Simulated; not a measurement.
# TaGe+ (triplet): inputs that go wrong

2 inputs are run for TaGe+ (triplet) as typed; the log has to tell whether the result can be used and what must change.

Program: an electronic-structure code, Gaussian basis. Level of theory: the settings change from run to run. These are calculated values, not measurements.

22 further runs of the same task are left out: 7 for a known fault of the program, 6 that didn't finish, 9 set aside as unsound or not needed. Runs told in other sessions of the task aren't counted.

## (1) What is computed

The geometry is a PBE0/def2-TZVP stationary point (not a proven minimum) of the parent state, kept for this charge and spin. No spin-orbit coupling is included. Elements past krypton take def2 core potentials. The filled d shell of Ge may be among the frozen orbitals whatever the setting's name suggests.

2 atoms, charge 1, spin multiplicity 3.

Atoms are counted from 1 here; the program's logs count them from 0.

Bond lengths: Ta1–Ge2 2.421 Å.

## (2) Try 1

File in.yaml:

```yaml
crystal:
  periodic: [false, false, false]
  atoms:
    - {symbol: Ta, position_ang: [0.000000, 0.000000, 0.000000]}
    - {symbol: Ge, position_ang: [0.000000, 0.000000, 2.421200]}
basis:
  gaussian: {orbitals: def2-SVP}
total_charge: 1
magnetization: {spin_polarized: false, initial_magnetization: 2}
correlation: {method: mp2, frozen_orbitals: {Ta: 9}}
scf: {lower_state_search: off}
```

Started as:

```console
$ dft run in.yaml --threads 1 --pin off --events-out ev --progress --plain --max-ram 2393MiB
```

Log:

```text
Functional definition: HF
  name "HF"
  cite "Fock, Z. Phys. 61, 126 (1930) doi:10.1007/BF01340294"
  parent pbe
  exchange = exact_x
  correlation = 0
these checks for a lower state are left out or cut short: stability, starts, cluster_reference, orbital_swaps, neighbouring_geometries, increment
Error: "frozen_orbitals" has no count for Ge
```

Wall time 0.06 s (1 thread of Arm Neoverse V1, shared host).

What is wrong: The run was refused. The frozen-orbital counts are incomplete or too large. To mend it, leave frozen_orbitals out, or give each element a count that its core has.

## (3) Try 2

File in.yaml:

```yaml
crystal:
  periodic: [false, false, false]
  atoms:
    - {symbol: Ta, position_ang: [0.000000, 0.000000, 0.000000]}
    - {symbol: Ge, position_ang: [0.000000, 0.000000, 2.421200]}
basis:
  gaussian: {orbitals: def2-SVP}
total_charge: 1
magnetization: {spin_polarized: false, initial_magnetization: 2}
correlation: {active_space: {ras: {orbitals: [3, 2, 41], electrons: 9, max_holes: 2, max_particles: 2}, fixed_orbitals: true}}
output: {forces: true}
```

The command is unchanged.

Log:

```text
Functional definition: HF
  name "HF"
  cite "Fock, Z. Phys. 61, 126 (1930) doi:10.1007/BF01340294"
  parent pbe
  exchange = exact_x
  correlation = 0
630 factors; integrals over basis functions are off by at most 5.0e-4 eV
mean field evaluation 1: about -57986.9615 eV, gradient 2.2e1 eV
mean field evaluation 2: about -57987.0202 eV, gradient 2.2e1 eV
mean field evaluation 4: about -57989.3305 eV, gradient 2.3e0 eV
mean field evaluation 8: about -57989.5370 eV, gradient 1.5e0 eV
mean field evaluation 16: about -57989.9601 eV, gradient 6.5e-1 eV
mean field evaluation 32: about -57986.9615 eV, gradient 2.2e1 eV
mean field evaluation 64: about -57990.0205 eV, gradient 8.8e-1 eV
mean field evaluation 96: about -57989.8891 eV, gradient 4.3e-1 eV
mean field evaluation 128: about -57990.0161 eV, gradient 1.1e0 eV
mean field evaluation 160: about -57990.0264 eV, gradient 3.5e-1 eV
mean field evaluation 192: about -57989.5732 eV, gradient 3.7e0 eV
mean field evaluation 224: about -57989.6711 eV, gradient 2.0e0 eV
mean field evaluation 256: about -57989.8705 eV, gradient 4.6e-4 eV
mean field evaluation 288: about -57988.0112 eV, gradient 1.7e1 eV
mean field evaluation 320: about -57988.8404 eV, gradient 2.1e0 eV
mean field evaluation 352: about -57989.3048 eV, gradient 2.2e-1 eV
mean field evaluation 384: about -57989.7293 eV, gradient 8.2e-1 eV
mean field evaluation 416: about -57990.0325 eV, gradient 1.5e-4 eV
mean field -57990.03248265 eV, -2131.0943866817 hartree, gradient 3.2e-6 eV, S^2 2.000000; 22 other end points of the search recorded, 0 dependent functions left out
reference -57990.03248265 eV, -2131.0943866817 hartree; 23, 21 occupied and 41, 43 virtual orbitals, 630 factors
Error: 9 electrons in 46 orbitals form no window around the highest filled level of the reference
```

Run time: 14 s. Hardware: 1 thread of Arm Neoverse V1, shared host.

What is wrong: The run stopped with an error. The electron count of the restricted space is wrong. Cure: count the correlated electrons again.

## (4) Summary

| try | level | ended | cause | time |
| --- | --- | --- | --- | --- |
| 1 | MP2 on ROHF/def2-SVP | refused | the frozen-orbital counts are incomplete or too large | 0.06 s |
| 2 | CISD/def2-SVP | stopped by an error | the electron count of the restricted space is wrong | 14 s |

1 refused, 1 stopped by an error.
